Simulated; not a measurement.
# Sc²⁺ in [Ar] 3d1: an all-electron calculation

Aim: the levels, the sizes of the orbitals and the parts of the energy of the scandium ion Sc2+.

Program: a radial shooting solver on a logarithmic mesh, Libxc functionals. Level of theory: non-relativistic Kohn-Sham, exchange-only B88, spin-unpolarised, spherical densities, point nucleus. These are calculated values, not measurements, unless marked.

### 1 The atom as given

```
element       : scandium (Z = 21)
charge        : +2
electrons     : 19
configuration : [Ar] 3d1
```

Outer shells as boxes (Hund's rule):

Sc²⁺
```
[Ar] core
3d [↑ ][  ][  ][  ][  ]
```

### 2 The calculation

The run's settings:

```text
Z 21
configuration [Ar] 3d1 4s0 4p0 4d0 4f0
relativity non-relativistic
functional b88,
spin unpolarised
nucleus point
```

**Question.** What will this run give?

The runs gave:

```
                        quantity                value
                    total energy   -759.07254 hartree
exchange-correlation share of it               4.97 %
                            −T/E               1.0000
          highest occupied level       3d, -17.023 eV
    most extended occupied level  3d, <r> = 1.59 bohr
 radius at density 0.001 e/bohr³            3.13 bohr
    maxima of the radial density                    3
         ionisation energy, NIST     24.757 (exp.) eV
```

The radial density shows 3 maxima for 3 occupied principal shells. The ratio −T/E is 1.0000; for a non-relativistic Coulomb system it is 1 up to the kinetic part of correlation. Minus the highest eigenvalue, 17.023 eV, is 69 % of the tabulated ionisation energy (24.757 eV); the potential of a semilocal functional falls off too fast, so its top eigenvalue is too shallow. Spin polarisation and multiplet splitting are left out.

**Sources of the measured values.**

From NIST: ionisation energy of Sc²⁺ 24.7568 eV.

Timing: the run behind this needed 0.1 s (wall time) on one thread (processor not recorded).
